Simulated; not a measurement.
# InGaP2: the cost of one run

Method: DFT PBEsol, scalar-relativistic, plane waves, PAW.

17 further runs of the same task are left out: 17 set aside as unsound or not needed.

## 1. The system as given

Symmetry: R3m, No. 160, trigonal system. Conventional cell: a = 3.999 Å, b = 3.999 Å, c = 19.687 Å, α = 90.00°, β = 90.00°, γ = 120.00°. In (site symmetry 3m) has 4 P at 2.50 to 2.54 Å as nearest neighbours. Ga (site symmetry 3m) has 4 P at 2.35 to 2.42 Å as nearest neighbours. P (site symmetry 3m) has 1 Ga at 2.35 Å and 3 In at 2.50 Å as nearest neighbours. P (site symmetry 3m) is surrounded by 3 Ga at 2.42 Å and 1 In at 2.54 Å.

As a file:

```cif
data_structure
_symmetry_space_group_name_H-M 'P 1'
_symmetry_Int_Tables_number 1
_cell_length_a 6.9568
_cell_length_b 6.9568
_cell_length_c 6.9568
_cell_angle_alpha 33.409
_cell_angle_beta 33.409
_cell_angle_gamma 33.409
_cell_volume 90.90
loop_
_atom_site_label
_atom_site_type_symbol
_atom_site_fract_x
_atom_site_fract_y
_atom_site_fract_z
_atom_site_occupancy
In1 In 0.50072 0.50072 0.50072 1
Ga1 Ga 0.00006 0.00006 0.00006 1
P1 P 0.11936 0.11936 0.11936 1
P2 P 0.62986 0.62986 0.62986 1
```

It goes back to an entry of the Materials Project, which need not be the stable form.

It is the result of an earlier relaxation at this level (volume 22.72 Å³/atom; gap on the mesh: 0.66 eV).

## 2. What is varied

The energy is mapped over the lattice constants a and c of the conventional cell.

- lattice constant a (and b): 7 values from 3.719 to 4.279 Å
- lattice constant c: 7 values from 18.703 to 20.672 Å

Nothing else is relaxed (fractional coordinates fixed). Energies count from the relaxed crystal. Points are written as (first, second).

## 3. Point (3.999 Å, 19.031 Å)

input.yaml

```yaml
crystal:
  lattice:
    - [1.9996386751, 1.1544919272, 6.3437]
    - [-1.9996386751, 1.1544919272, 6.3437]
    - [0.0, -2.3089838548, 6.3437]
  atoms:
    - { symbol: In, position: [0.5007151805, 0.5007151805, 0.5007151805] }
    - { symbol: Ga, position: [6.29082e-05, 6.29082e-05, 6.29082e-05] }
    - { symbol: P, position: [0.1193607922, 0.1193607922, 0.1193607922] }
    - { symbol: P, position: [0.6298601191, 0.6298601191, 0.6298601191] }
basis:
  ecutwfc: 420
kpoints:
  mp_grid: { grid: [9, 9, 9] }
hamiltonian:
  xc: pbesol
  pseudopotentials: { kind: paw, paw: { folder: soft_1 } }
scf:
  occupations: { method: gaussian, width: 0.05 }
output:
  forces: true
  stress: true
  eigenvalues: true
```

Launch:

```
dft run input.yaml --threads 1 --pin off --max-ram 2048MiB --backend cpu --events-out ev --progress --plain --runs-dir out
```

What time and memory should one allow on 1 thread of AMD EPYC 9R45 (Zen 5), shared host?

About 5.1 s, with a peak of 0.47 GiB.
